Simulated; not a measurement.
# CoO: a series of runs, part 2 of 4

Runs on CoO, each read by itself: gap and moments.

DFT PBE, scalar-relativistic, plane waves, PAW. The steps go on from the part before.

## 4. F over the place (0/4, 2/4) of the surface cell, its height relaxed

The input, input.yaml:

```yaml
crystal:
  lattice:
    - [2.998104617, 0.0, 0.0]
    - [-0.0358981969, 2.9978896935, 0.0]
    - [0.0, 0.0, 25.3979028049]
  atoms:
    - { symbol: Co, position: [0.5, 0.5, 0.3346733022], spin: 2.64 }
    - { symbol: O, position: [0.0, 0.0, 0.3346733022], spin: 0.31 }
    - { symbol: Co, position: [0.0, 0.0, 0.4186422143], spin: 2.79 }
    - { symbol: O, position: [0.5, 0.5, 0.4186422143], spin: 0.39 }
    - { symbol: Co, position: [0.5, 0.5, 0.5106106456], spin: 2.71 }
    - { symbol: O, position: [0.0, 0.0, 0.5022252718], spin: 0.39 }
    - { symbol: Co, position: [0.0, 0.0, 0.5828127039], spin: 2.65 }
    - { symbol: O, position: [0.5, 0.5, 0.5913351215], spin: 0.35 }
    - { symbol: F, position: [0.5, 1.0, 0.6244087185], spin: 1.0 }
basis:
  ecutwfc: 420
kpoints:
  mp_grid: { grid: [10, 10, 1] }
hamiltonian:
  xc: pbe
scf:
  occupations: { method: gaussian, width: 0.1 }
output:
  forces: true
  eigenvalues: true
  populations: true
  write_density: true
  write_potential: true
  elf: true
  volumetric_format: npy
magnetization:
  spin_polarized: true
relax:
  adjacent_minimum: "off"
  f_tol: 0.02
  max_steps: 25
  constraints: [{ sites: [0, 1, 2, 3, 4, 5, 6, 7] }, { site: 8, fix: xy }]
efield:
  axis: 3
  dipole_correction: true
  ramp_width: 0.04
```

Started as:

```sh
$ dft run input.yaml --threads 4 --pin off --max-ram 10240MiB --backend cpu --events-out ev --progress --plain --runs-dir out
```

The log of the run:

```text
Warning: RAYON_NUM_THREADS=4 ignored (pool sized by the plan → 4); use --threads N
Engine: dft, aarch64-unknown-linux-gnu
Pseudopotentials: kind: paw
Pseudopotential: Co, paw, valence charge 17, recommended cutoff 420 eV (normal), Co.paw
Pseudopotential: O, paw, valence charge 6, recommended cutoff 420 eV (normal), O.paw
Pseudopotential: F, paw, valence charge 7, recommended cutoff 420 eV (normal), F.paw
Functional definition: PBE
  parameter kappa = 0.804
  parameter beta = 0.06672455060314922
  exchange = pbe_x(kappa = kappa, mu = beta*pi^2/3)
  correlation = pbe_c(beta = beta)
Crystal: 9 atoms, lattice volume = 228.276 Å³
Basis set: ecut = 420 eV, 4333 PW (Γ), exchange–correlation on 48×48×360 points (8 copies of the dense FFT grid, shifted against one another)
Bands: 68, of which v1, the nominal top of the filled ones, is band 50 counted from 1 (49 counted from 0)
Symmetry: 2 space group operations
k-points: 52 of 100
Non-local potential: Co, projectors of the file, l = 0: 3, l = 1: 2, l = 2: 3, l = 3: 1
Non-local potential: O, projectors of the file, l = 0: 2, l = 1: 2, l = 2: 1
Non-local potential: F, projectors of the file, l = 0: 2, l = 1: 2, l = 2: 1
PAW form: soft (Blöchl's): semilocal exchange-correlation on the pseudo side does not see the compensation charge
PAW one-centre angular grid: Co, 590 points (default); XC on 64 Gauss nodes
PAW one-centre angular grid: O, 110 points (default); XC on 64 Gauss nodes
PAW one-centre angular grid: F, 110 points (default); XC on 64 Gauss nodes
Initial density: superposition of atomic densities (neutral atoms: chi_scale 0, normalization atom)
Starting moments: Σ|m| = 13.23 μB on 9 of 9 sites
Initial wavefunctions: pseudopotential atomic-orbital guess
Functional: x = pbe(κ = 0.804, μ = 0.2195149727645171), c = pbe(β = 0.06672455060314922)
SCF iter   1: F=—  HF=-23558.495630 eV  |F-HF|=—  |Δ(HF+E_count)|=         —  Δρ=3.55e-2 (↑3.14e-2 ↓3.55e-2)  dr2=4.49e0  dr2_m=1.25e0  M=12.503 μB ∫|m|=12.530 μB  β_m=1.00  ethr=3.10e-3  p=0.000 e·Å  D=1.58e-5 V/Å  ΔV_dip=-0.00 eV  dr2_dipole=1.14e-2  V_vac-E_F(+/−)=5.54/5.54 eV  ⟨swp⟩=9.0  Hψ=32865  notcnv=0  defer=94
Mixer restart at iter 1: flushing history
efield: sawtooth ramp at fractional position 0.9595 (placed from the atoms, in the widest stretch of the axis that holds none; the zero of the levels goes with the place), width 0.0400; the density the first Hamiltonian is built on has a dipole p = 0.000 e·Å; the dipole correction subtracts the counter field D = 1.58e-5 V/Å, which shifts the + side's vacuum level by -0.00 eV against the − side's; the planar-averaged density in the ramp window peaks in size at 1.8e-5 e/Å³
preconditioner: auto → LDOS  [metal: Δε(μ)=0.001 eV  Ē_g=11.626 eV  σ=0.100 eV  W_gap=0.01  n_scr=54 (ndim 8)  ℏωp=20.1 eV  f_vac=0.602  D(μ)=14.65/eV (n_scr^D=162)]
spin=Collinear: LDOS preconditioning applied to the charge; magnetization (m = ρ↑ − ρ↓) channel mixes plain (no charge-response kernel on spin).
SCF iter   2: F=—  HF=-23564.244592 eV  |F-HF|=—  |Δ(HF+E_count)|=    5.75e0  Δρ=1.58e-2 (↑1.52e-2 ↓1.58e-2)  dr2=1.97e0  dr2_m=2.19e-2  M=12.361 μB ∫|m|=12.443 μB  β_m=0.38  ethr=3.10e-3  p=-0.008 e·Å  D=-6.71e-3 V/Å  ΔV_dip=0.17 eV  dr2_dipole=1.09e-2  V_vac-E_F(+/−)=5.18/5.01 eV  ⟨swp⟩=2.1  Hψ=12292  notcnv=0  defer=819
density mixer auto → msr1: a metal under ldos (density of states about μ 3.08 of a free-electron gas's, 54 screened modes)
SCF iter   3: F=—  HF=-23568.797598 eV  |F-HF|=—  |Δ(HF+E_count)|=    4.55e0  Δρ=1.45e-2 (↑1.45e-2 ↓9.12e-3)  dr2=4.88e-1  dr2_m=1.79e-1  M=12.098 μB ∫|m|=12.223 μB  β_m=0.69  ethr=1.99e-3  p=-0.027 e·Å  D=-2.13e-2 V/Å  ΔV_dip=0.54 eV  dr2_dipole=1.49e-2  V_vac-E_F(+/−)=5.04/4.50 eV  ⟨swp⟩=2.2  Hψ=11360  notcnv=0  defer=819
SCF iter   4: F=—  HF=-23570.518647 eV  |F-HF|=—  |Δ(HF+E_count)|=    1.72e0  Δρ=4.92e-3 (↑4.79e-3 ↓4.92e-3)  dr2=2.54e-2  dr2_m=3.49e-2  M=11.794 μB ∫|m|=11.896 μB  β_m=0.84  ethr=4.92e-4  p=-0.060 e·Å  D=-4.76e-2 V/Å  ΔV_dip=1.21 eV  dr2_dipole=3.67e-3  V_vac-E_F(+/−)=5.29/4.08 eV  ⟨swp⟩=2.5  Hψ=13730  notcnv=0  defer=807
SCF iter   5: F=—  HF=-23570.601540 eV  |F-HF|=—  |Δ(HF+E_count)|=         —  Δρ=7.84e-3 (↑6.91e-3 ↓7.84e-3)  dr2=3.48e-2  dr2_m=9.88e-2  M=11.338 μB ∫|m|=11.459 μB  β_m=0.84  ethr=2.57e-5  p=-0.069 e·Å  D=-5.49e-2 V/Å  ΔV_dip=1.40 eV  dr2_dipole=5.47e-5  V_vac-E_F(+/−)=5.40/4.01 eV  ⟨swp⟩=2.9  Hψ=14835  notcnv=0  defer=807
SCF iter   6: F=—  HF=-23570.609301 eV  |F-HF|=—  |Δ(HF+E_count)|=   7.76e-3  Δρ=4.22e-3 (↑4.22e-3 ↓3.49e-3)  dr2=3.28e-2  dr2_m=2.83e-2  M=11.167 μB ∫|m|=11.334 μB  β_m=0.92  ethr=2.57e-5  p=-0.074 e·Å  D=-5.90e-2 V/Å  ΔV_dip=1.50 eV  dr2_dipole=9.17e-3  V_vac-E_F(+/−)=5.42/3.92 eV  ⟨swp⟩=2.2  Hψ=12381  notcnv=0  defer=807
SCF iter   7: F=—  HF=-23570.617659 eV  |F-HF|=—  |Δ(HF+E_count)|=   8.36e-3  Δρ=2.91e-3 (↑2.53e-3 ↓2.91e-3)  dr2=1.83e-2  dr2_m=9.39e-3  M=11.018 μB ∫|m|=11.249 μB  β_m=0.96  ethr=2.57e-5  p=-0.074 e·Å  D=-5.90e-2 V/Å  ΔV_dip=1.50 eV  dr2_dipole=1.58e-3  V_vac-E_F(+/−)=5.42/3.93 eV  ⟨swp⟩=2.3  Hψ=12252  notcnv=0  defer=795
SCF iter   8: F=—  HF=-23570.614815 eV  |F-HF|=—  |Δ(HF+E_count)|=   2.84e-3  Δρ=1.85e-3 (↑6.89e-4 ↓1.85e-3)  dr2=7.62e-3  dr2_m=1.26e-3  M=10.974 μB ∫|m|=11.255 μB  β_m=0.98  ethr=1.85e-5  p=-0.072 e·Å  D=-5.69e-2 V/Å  ΔV_dip=1.44 eV  dr2_dipole=6.58e-4  V_vac-E_F(+/−)=5.35/3.90 eV  ⟨swp⟩=2.0  Hψ=13405  notcnv=0  defer=795
SCF iter   9: F=—  HF=-23570.614532 eV  |F-HF|=—  |Δ(HF+E_count)|=   2.83e-4  Δρ=7.00e-4 (↑3.35e-4 ↓7.00e-4)  dr2=7.53e-4  dr2_m=2.86e-4  M=10.969 μB ∫|m|=11.261 μB  β_m=0.99  ethr=7.70e-6  p=-0.070 e·Å  D=-5.58e-2 V/Å  ΔV_dip=1.42 eV  dr2_dipole=2.83e-5  V_vac-E_F(+/−)=5.32/3.90 eV  ⟨swp⟩=2.6  Hψ=12507  notcnv=0  defer=790
SCF iter  10: F=—  HF=-23570.614893 eV  |F-HF|=—  |Δ(HF+E_count)|=   3.60e-4  Δρ=5.78e-4 (↑3.55e-4 ↓5.78e-4)  dr2=4.44e-4  dr2_m=2.32e-4  M=10.959 μB ∫|m|=11.261 μB  β_m=1.00  ethr=7.61e-7  p=-0.070 e·Å  D=-5.52e-2 V/Å  ΔV_dip=1.40 eV  dr2_dipole=6.97e-9  V_vac-E_F(+/−)=5.33/3.93 eV  ⟨swp⟩=2.9  Hψ=14072  notcnv=0  defer=791
SCF iter  11: F=—  HF=-23570.615174 eV  |F-HF|=—  |Δ(HF+E_count)|=   2.82e-4  Δρ=4.31e-4 (↑1.55e-4 ↓4.31e-4)  dr2=1.47e-4  dr2_m=1.32e-4  M=10.945 μB ∫|m|=11.262 μB  β_m=1.00  ethr=4.49e-7  p=-0.070 e·Å  D=-5.52e-2 V/Å  ΔV_dip=1.40 eV  dr2_dipole=8.12e-7  V_vac-E_F(+/−)=5.32/3.92 eV  ⟨swp⟩=2.1  Hψ=12460  notcnv=0  defer=791
SCF iter  12: F=—  HF=-23570.615571 eV  |F-HF|=—  |Δ(HF+E_count)|=   3.97e-4  Δρ=3.16e-4 (↑7.17e-5 ↓3.16e-4)  dr2=6.77e-5  dr2_m=6.06e-5  M=10.931 μB ∫|m|=11.265 μB  β_m=0.66  ethr=1.49e-7  p=-0.070 e·Å  D=-5.51e-2 V/Å  ΔV_dip=1.40 eV  dr2_dipole=4.11e-7  V_vac-E_F(+/−)=5.31/3.91 eV  ⟨swp⟩=2.6  Hψ=13069  notcnv=0  defer=791
SCF iter  13: F=—  HF=-23570.615887 eV  |F-HF|=—  |Δ(HF+E_count)|=   3.16e-4  Δρ=1.52e-4 (↑5.14e-5 ↓1.52e-4)  dr2=2.10e-5  dr2_m=1.49e-5  M=10.918 μB ∫|m|=11.266 μB  β_m=0.96  ethr=6.84e-8  p=-0.069 e·Å  D=-5.50e-2 V/Å  ΔV_dip=1.40 eV  dr2_dipole=1.84e-6  V_vac-E_F(+/−)=5.32/3.92 eV  ⟨swp⟩=3.0  Hψ=14645  notcnv=0  defer=794
SCF iter  14: F=—  HF=-23570.615964 eV  |F-HF|=—  |Δ(HF+E_count)|=   7.70e-5  Δρ=6.90e-5 (↑2.47e-5 ↓6.90e-5)  dr2=8.64e-6  dr2_m=2.55e-6  M=10.908 μB ∫|m|=11.267 μB  β_m=0.98  ethr=2.12e-8  p=-0.069 e·Å  D=-5.49e-2 V/Å  ΔV_dip=1.39 eV  dr2_dipole=2.40e-7  V_vac-E_F(+/−)=5.31/3.92 eV  ⟨swp⟩=3.0  Hψ=14916  notcnv=0  defer=794
SCF iter  15: F=—  HF=-23570.615969 eV  |F-HF|=—  |Δ(HF+E_count)|=   4.84e-6  Δρ=4.18e-5 (↑2.25e-5 ↓4.18e-5)  dr2=1.96e-6  dr2_m=1.36e-6  M=10.910 μB ∫|m|=11.267 μB  β_m=0.99  ethr=8.73e-9  p=-0.069 e·Å  D=-5.50e-2 V/Å  ΔV_dip=1.40 eV  dr2_dipole=1.15e-8  V_vac-E_F(+/−)=5.31/3.92 eV  ⟨swp⟩=2.1  Hψ=12507  notcnv=0  defer=790
iter 16 did not close the SCF: its close was put off until two iterations running show no level that it waits for move by more than its bar (scf_convergence_deferred on its scf_iter line)
SCF iter  16: F=-23570.615964 eV  HF=-23570.615970 eV  |F-HF|=6.69e-6  |Δ(HF+E_count)|=   1.84e-6  Δρ=5.14e-5 (↑1.43e-5 ↓5.14e-5)  dr2=7.50e-6  dr2_m=1.22e-6  M=10.910 μB ∫|m|=11.267 μB  β_m=1.00  ethr=1.98e-9  p=-0.069 e·Å  D=-5.49e-2 V/Å  ΔV_dip=1.40 eV  dr2_dipole=9.24e-7  V_vac-E_F(+/−)=5.31/3.92 eV  ⟨swp⟩=20.6  Hψ=71762  notcnv=0
SCF iter  17: F=—  HF=-23570.615971 eV  |F-HF|=—  |Δ(HF+E_count)|=   1.00e-6  Δρ=7.44e-5 (↑1.23e-5 ↓7.44e-5)  dr2=1.74e-5  dr2_m=2.31e-6  M=10.909 μB ∫|m|=11.267 μB  β_m=0.93  ethr=1.98e-9  p=-0.069 e·Å  D=-5.49e-2 V/Å  ΔV_dip=1.40 eV  dr2_dipole=5.44e-8  V_vac-E_F(+/−)=5.31/3.92 eV  ⟨swp⟩=2.0  Hψ=12238  notcnv=0
SCF iter  18: F=-23570.615971 eV  HF=-23570.615972 eV  |F-HF|=5.28e-7  |Δ(HF+E_count)|=   4.06e-7  Δρ=1.49e-5 (↑5.01e-6 ↓1.49e-5)  dr2=6.18e-7  dr2_m=9.88e-8  M=10.909 μB ∫|m|=11.267 μB  ethr=1.98e-9  p=-0.069 e·Å  D=-5.50e-2 V/Å  ΔV_dip=1.40 eV  dr2_dipole=1.06e-7  V_vac-E_F(+/−)=5.31/3.92 eV  ⟨swp⟩=13.8  Hψ=59511  notcnv=0
SCF 1 converged in 18 iterations: F = -23570.615971 eV  dr2 = 6.18e-7
relax step   1: F+E_penalty+E_count = -23570.61597127 eV  Δ(F+E_penalty+E_count) = +0.000e0 eV  max|allowed force component| = 9.380e0 eV/Å  Δτ_max = 0.0000 Å  (18 SCF iters, dr2 threshold 1.00e-5 eV, accepted)
[... from here on, the SCF cycles and remarks between the steps are left out ...]
relax step   2: F+E_penalty+E_count = -23572.11735524 eV  Δ(F+E_penalty+E_count) = -1.501e0 eV  max|allowed force component| = 6.450e0 eV/Å  Δτ_max = 0.1881 Å  (11 SCF iters, dr2 threshold 1.00e-4 eV, accepted)
relax step   3: F+E_penalty+E_count = -23573.07324294 eV  Δ(F+E_penalty+E_count) = -9.559e-1 eV  max|allowed force component| = 3.427e0 eV/Å  Δτ_max = 0.1950 Å  (11 SCF iters, dr2 threshold 1.00e-4 eV, accepted)
relax step   4: F+E_penalty+E_count = -23573.51442749 eV  Δ(F+E_penalty+E_count) = -4.412e-1 eV  max|allowed force component| = 1.156e0 eV/Å  Δτ_max = 0.2000 Å  (11 SCF iters, dr2 threshold 1.00e-4 eV, accepted)
relax step   5: F+E_penalty+E_count = -23573.59779722 eV  Δ(F+E_penalty+E_count) = -8.337e-2 eV  max|allowed force component| = 2.321e-1 eV/Å  Δτ_max = 0.1257 Å  (10 SCF iters, dr2 threshold 1.00e-4 eV, accepted)
relax step   6: F+E_penalty+E_count = -23573.60269230 eV  Δ(F+E_penalty+E_count) = -4.895e-3 eV  max|allowed force component| = 2.280e-3 eV/Å  Δτ_max = 0.0428 Å  (9 SCF iters, dr2 threshold 3.37e-6 eV, accepted)
relax step   7: F+E_penalty+E_count = -23573.60269509 eV  Δ(F+E_penalty+E_count) = -2.794e-6 eV  max|allowed force component| = 2.346e-3 eV/Å  Δτ_max = 0.0000 Å  (6 SCF iters, accepted)
WARN: The output density's exchange-correlation potential varies sharply where the density is thin. Do not read a vacuum level from v_tot or v_xc, or from such a field of the output density. On a cell that repeats whose density bears no net charge and no dipole along the vacuum's axis use v_es (v_loc + v_h of the components); under efield.dipole_correction with no amplitude use v_es + v_field, which holds any external_charges[].barrier, or the levels of the report's work_function block, which leave it out; under a non-zero efield.amplitude the vacuum is tilted and has no level; on a cell that repeats and bears such a dipole with no correction it is tilted too, and efield.dipole_correction with no amplitude gives each side of its ramp a level where efield: is served; in a cell that repeats whose density bears a net charge (total_charge, or a fill off its count) it is curved and has none; of a slab under crystal.periodic whose density bears no net charge use v_es, which has a level on each side, short of where the two are joined; of another it falls or rises all the way out and has none; of a slab beside external_charges read slab_vacuum_level instead, which it has where they leave it neutral. The grid or the basis barely resolves most such structure, and the values can differ between equally converged runs; as a rule a tighter scf.convergence.dr2_threshold does not remove it. Where the density itself ripples (under the LDA too) a higher basis.ecutwfc lessens it. The files hold the spikes' plane waves up to the density's cutoff. Files: v_tot_of_output_density and the like, and their columns of v_z.tsv (output.write_potential); v_xc_of_output_density and the like, and their columns of v_comp_z.tsv (output.write_potential_components). Measured: with its Gaussian average of σ = 0.25 Å subtracted twice, the exchange-correlation potential is over 0.1 eV at 1554 of the grid points where the equally averaged density (valence and model cores) is under 1e-3 e/Å³, and 0.439 eV at the most among them, at an averaged density of 4.1e-7 e/Å³. The input density's (outcome.potential() and, of a run that writes arrays, v_tot and v_xc) is over 0.1 eV, so measured, at 62 points of its own thin density, 0.237 eV at the most. See output.write_potential in the manual, Limitations
WARN: an SCF from ferrimagnetic starting moments (-2.64, 0.31, -2.79, 0.39, 2.71, 0.39, 2.65, 0.35, 1.00 Bohr magnetons, atom by atom) was not made, by what the run has read of turns of its moments that order reads lower: the deck asks for what bars it, or types moments that do (magnetization.spin_polarized, in the input reference, names some of the keys), or the run goes by scf.lower_state_search: light, the default, which as a rule tries one only behind a close that has lost an order of both signs, or on which an open d or half-filled 4f shell of a PAW file has lost a moment that was set nearer to Hund's than to what is left; or, under a Hubbard U, one that names an f shell that the input leaves bare beside given moments, or a larger moment for a shell of low spin that is given one. standard, with a start from the atoms, tries one behind each close (in a relaxation, ahead of its steps or at their end). To set out from that order, type those moments (crystal.atoms[].spin; where shells were raised to Hund's moment, beside crystal.symmetry.detect: false) under scf.lower_state_search: light. The bands of the close that named these starting moments, or of the one ahead of a search that led to it (under cold or Methfessel-Paxton smearing those of the Gaussian ahead of it) read a cost of -98.58 meV for the turn to them, carried on from a small turn (-98.58 by the pairs of d shells alone)
SCF converged after 6 iterations
Magnetization: 12.5823 μB (55.7911 up, 43.2089 down)
Absolute magnetization: 12.6853 μB (∫|ρ↑−ρ↓|, with the PAW one-centre terms)
Spin contamination: 0.0429 ħ² per cell (⟨S²⟩ above its minimum at these occupations)
Per-site moments (μB) at R_I (Å): [(2.4035324880252418, 0.8692406063955398), (0.2900494234221717, 0.8692406063955398), (2.5348932999893083, 0.8692406063955398), (0.34995619060063615, 0.8692406063955398), (2.4724950517654776, 0.8457208620649367), (0.366607396648132, 0.8442851042060633), (2.5559745185474716, 0.8442851042060633), (0.5167016875173247, 0.8457208620649367), (0.48911463246134884, 0.9018897640333337)]
Free energy (F): -23573.602695 eV
Harris-Foulkes:  -23573.602695 eV  (|F-HF|=1.39e-8)
Internal energy: -23573.528748 eV  (E = F + TS)
E sigma→0 (E₀):  -23573.565721 eV
Entropy (-TS):   -0.073947 eV (-8.216 meV/atom)
Fermi energy:    0.414617 eV
Dipole field:    D = -0.229020 V/Å  (p = -0.288917 e·Å, saw-weighted, corrected)
Work function:   Φ+ = 9.7616 eV   Φ− = 3.9450 eV
Levels:          The Fermi level and band energies are counted from a zero that moves with the ramp; work functions are not
--- Per-component energies (eV) ---
  E_band       = -2498.912097
  E_kinetic    = 2666.948762
  E_local      = -185527.531362  (includes V_loc(G=0)·N_el)
  E_nonlocal   = 2124.105151
  E_hartree    = 90842.817837
  E_xc         = -991.458163
  E_vxc        = -1273.551873  (∫ρ·V_xc dr)
  E_paw        = -6902.273038  (= ΣΔE_a)
  E_vpaw       = -2172.136376  (= ΣTr[D̂ρ^β])
  E_aug_tail   = 0.011619  (compensation charges beyond the density's cutoff)
  E_efield     = 0.033084  (sawtooth field / dipole correction)
  E_vefield    = -2.381080  (∫n·V_field dr)
  E_ewald      = 74213.817362
  E_smearing   = -0.073947  (= −TS)
  E_closure    = -0.000000  (closes the sum)
  Σ components = -23573.602695   (vs F -23573.602695, Δ=0.00e0)
--- Forces (eV/Å), atoms counted from 1 ---
  atom   1  Co     0.00000000    -0.00000000     0.50616856
  atom   2  O      0.00000000     0.00000000    -0.23360709
  atom   3  Co     0.00000000     0.00000000    -0.13370718
  atom   4  O      0.00000000     0.00000000    -0.12402940
  atom   5  Co     0.00000000    -0.00000000     0.05476708
  atom   6  O      0.00000000     0.00000000    -0.26421029
  atom   7  Co     0.00000000    -0.00000000     3.19849001
  atom   8  O      0.00000000     0.00000000    -3.00615156
  atom   9  F      0.00000000    -0.00000000     0.00234632
  max |Σ_I F_I| component: 6.65e-5 eV/Å
--- Band table (eV; the first three rows and the last of 104) ---
  k-point 0 ↑: bands = ["-96.7992", "-96.5433", "-96.4967", "-96.3795", "-60.3203", "-59.9583", "-59.9535", "-59.9081", "-59.8936", "-59.8600", "-59.8040", "-59.7530", "-59.7419", "-59.6678", "-59.6075", "-59.3581", "-20.6192", "-19.6450", "-19.0601", "-18.4502", "-18.2327", "-6.5708", "-5.5908", "-4.6653", "-4.1011", "-4.0138", "-3.8505", "-3.6471", "-3.5781", "-3.5198", "-3.4815", "-3.3840", "-3.3166", "-3.1648", "-3.0693", "-2.9871", "-2.8843", "-2.7998", "-2.7479", "-2.6970", "-2.6172", "-2.6132", "-2.5770", "-2.4901", "-1.9740", "-1.8577", "-1.8409", "-1.6536", "-1.6012", "-1.5173", "-1.4134", "-1.3767", "-1.3389", "-0.7611", "-0.6614", "-0.3481", "1.4703", "2.8378", "4.3120", "5.0522", "5.8355", "6.1856", "7.5695", "9.3032", "9.4649", "10.3469", "10.9717", "12.1449"]
[... 3 lines left out ...]
--- Relaxed structure (7 steps of the walk, 7 accepted, 0 SCFs on fresh bases) ---
  F+E_penalty+E_count = -23573.60269509 eV   max|allowed force component| = 2.346e-3 eV/Å
  atoms:
    - { symbol: Co, position: [0.5, 0.49999999999999994, 0.3346733022] }
    - { symbol: O, position: [0.0, 0.0, 0.3346733022] }
    - { symbol: Co, position: [0.0, 0.0, 0.4186422143] }
    - { symbol: O, position: [0.5, 0.49999999999999994, 0.4186422143] }
    - { symbol: Co, position: [0.5, 0.49999999999999994, 0.5106106456] }
    - { symbol: O, position: [0.0, 0.0, 0.5022252718000001] }
    - { symbol: Co, position: [0.0, 0.0, 0.5828127039] }
    - { symbol: O, position: [0.5, 0.49999999999999994, 0.5913351215000001] }
    - { symbol: F, position: [0.49999999999999994, 0.9999999999999999, 0.654001639709911] }
--- Löwdin populations: 9 sites ---
  site symbol       q [e]    m [muB]
     0     Co     15.9163     2.4954
     1      O      6.9605     0.3678
     2     Co     15.8774     2.5689
     3      O      6.9705     0.4425
     4     Co     15.9410     2.5275
     5      O      6.9635     0.4612
     6     Co     15.7722     2.5900
     7      O      6.7400     0.6246
     8      F      7.3397     0.5187
  spilling = 0.005241 (of n_electrons = 99.000000)
```

Caution: the run may have ended on a state that is not the lowest.

Run time: 11 min. Hardware: 4 threads of Arm Neoverse V1, shared host; peak memory 1.6 GiB.

Density in a lattice plane of the grid's cell (edges 3.00 and 25.40 Å, at 0.000 of the third edge), which holds O and Co and F.

Ten even steps from ' ' (0.00 e/Å³) to '@' (11.92 e/Å³):
```
            
            
            
            
            
            
    ::@@::  
@@::      ::
            
**::      ::
            
##::      ::
--..      ..
            
            
            
            
            
            
            
```
Columns run along the first of these edges and rows up along the second, over one cell in 6 and 20 even steps from the bottom left corner. Atoms in the plane (fractional): O at (0.00, 0.33), Co at (0.00, 0.42), O at (0.00, 0.50), Co at (0.00, 0.58), F at (0.50, 0.65).

ELF in the same plane.

Values, 12 rows by 6 columns:
```
0.00 0.00 0.00 0.00 0.00 0.00
0.00 0.00 0.00 0.00 0.00 0.00
0.00 0.00 0.00 0.00 0.00 0.00
0.01 0.40 0.81 0.73 0.81 0.40
0.98 0.65 0.15 0.08 0.15 0.65
0.30 0.78 0.40 0.08 0.40 0.78
0.98 0.62 0.11 0.09 0.11 0.62
0.30 0.78 0.44 0.10 0.44 0.78
0.02 0.01 0.01 0.01 0.01 0.01
0.00 0.00 0.00 0.00 0.00 0.00
0.00 0.00 0.00 0.00 0.00 0.00
0.00 0.00 0.00 0.00 0.00 0.00
```
Columns run along the first of these edges and rows up along the second, over one cell in 6 and 12 even steps from the bottom left corner. Atoms in the plane (fractional): O at (0.00, 0.33), Co at (0.00, 0.42), O at (0.00, 0.50), Co at (0.00, 0.58), F at (0.50, 0.65).

Both are smooth fields of the valence electrons: close to the nuclei they are not physical.

Spin density (up less down) in a lattice plane of the grid's cell (edges 3.00 and 25.40 Å, at 0.000 of the third edge), which holds O and Co and F.

Values in e/Å³, 12 rows by 6 columns:
```
 0.00  0.00  0.00  0.00  0.00  0.00
 0.00  0.00  0.00  0.00  0.00  0.00
 0.00  0.00  0.00  0.00  0.00  0.00
 0.00  0.01  0.15  0.75  0.15  0.01
11.28  0.99  0.01  0.00  0.01  0.99
 0.63  0.22  0.01  0.00  0.01  0.22
10.75  1.34  0.05  0.00  0.05  1.34
 0.50  0.16  0.00 -0.01  0.00  0.16
 0.00  0.00  0.00  0.00  0.00  0.00
 0.00  0.00  0.00  0.00  0.00  0.00
 0.00  0.00  0.00  0.00  0.00  0.00
 0.00  0.00  0.00  0.00  0.00  0.00
```
Columns run along the first of these edges and rows up along the second, over one cell in 6 and 12 even steps from the bottom left corner. Atoms in the plane (fractional): O at (0.00, 0.33), Co at (0.00, 0.42), O at (0.00, 0.50), Co at (0.00, 0.58), F at (0.50, 0.65).

Outside the cores ELF peaks at 0.85 in the shell around O, 0.6 Å from O; 0.83 in the shell around F, 0.6 Å from F.

(Continued in part 3 of 4.)
